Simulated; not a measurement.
NbAu2 under changes of volume

One of the cells (16.687 Å³/atom); the others are scaled copies at fixed shape and fractional positions:

```
Au Nb
1.0
     4.61000    0.00000    0.00000
    -2.30500    3.99238    0.00000
     0.00000    0.00000    2.72000
Au Nb
2 1
Direct
  0.66667 0.33333 0.50000
  0.33333 0.66667 0.50000
  0.00000 0.00000 0.00000
```

| Item | Value |
| --- | --- |
| Program | unnamed code |
| Functional | r2SCAN |
| Potentials or basis | built-in PAW |
| Cutoff | 500 eV (not typed: the program's choice for these potentials) |
| k mesh | 7 × 7 × 10 |
| Occupations | fermi-dirac, width 0.05 eV |
| Spin | no spin polarisation |

```csv
volume (Å³/atom),energy over the lowest point (meV/atom),pressure (GPa)
15.686,98.29,22.9
16.020,57.06,16.8
16.353,27.87,11.3
16.687,?,?
17.021,0.48,2.2
17.355,0.00,-1.6
17.688,7.02,-5.0
```

Q: What does the run at 16.687 Å³/atom give?

A: Energy over the lowest point 9.42 meV/atom; pressure 6.5 GPa.

Worked out: A Birch-Murnaghan fit of order 3 (a polynomial in V^(-2/3)) to the other rows has its minimum at 17.21 Å³/atom with B0 = V·E''(V) = 196 GPa and B' = 5.1 at fixed shape and positions, which overstates the stiffness. It gives 9.42 meV/atom at 16.687 Å³/atom, against the run's 9.42, and -dE/dV = 6.5 GPa, against 6.5.

Energies are extrapolated to zero smearing.

Caveats: the PAW data sets come from PBE, with cores solved anew for the run's functional, which leaves a small shift of forces and pressure.

Timing: 7 timed runs behind this (r2SCAN single point; inputs of 3 atoms) took 9.2 to 12 s of wall time each (median 10 s), on 2 threads of Intel Xeon at 2.5 GHz (Skylake/Cascade Lake). Launch command: `dft run input.yaml --threads 2 --pin off --max-ram 5632MiB --backend cpu --events-out ev --progress --plain --runs-dir out`. The hosts were shared, so the times are rough. The program was a development build.
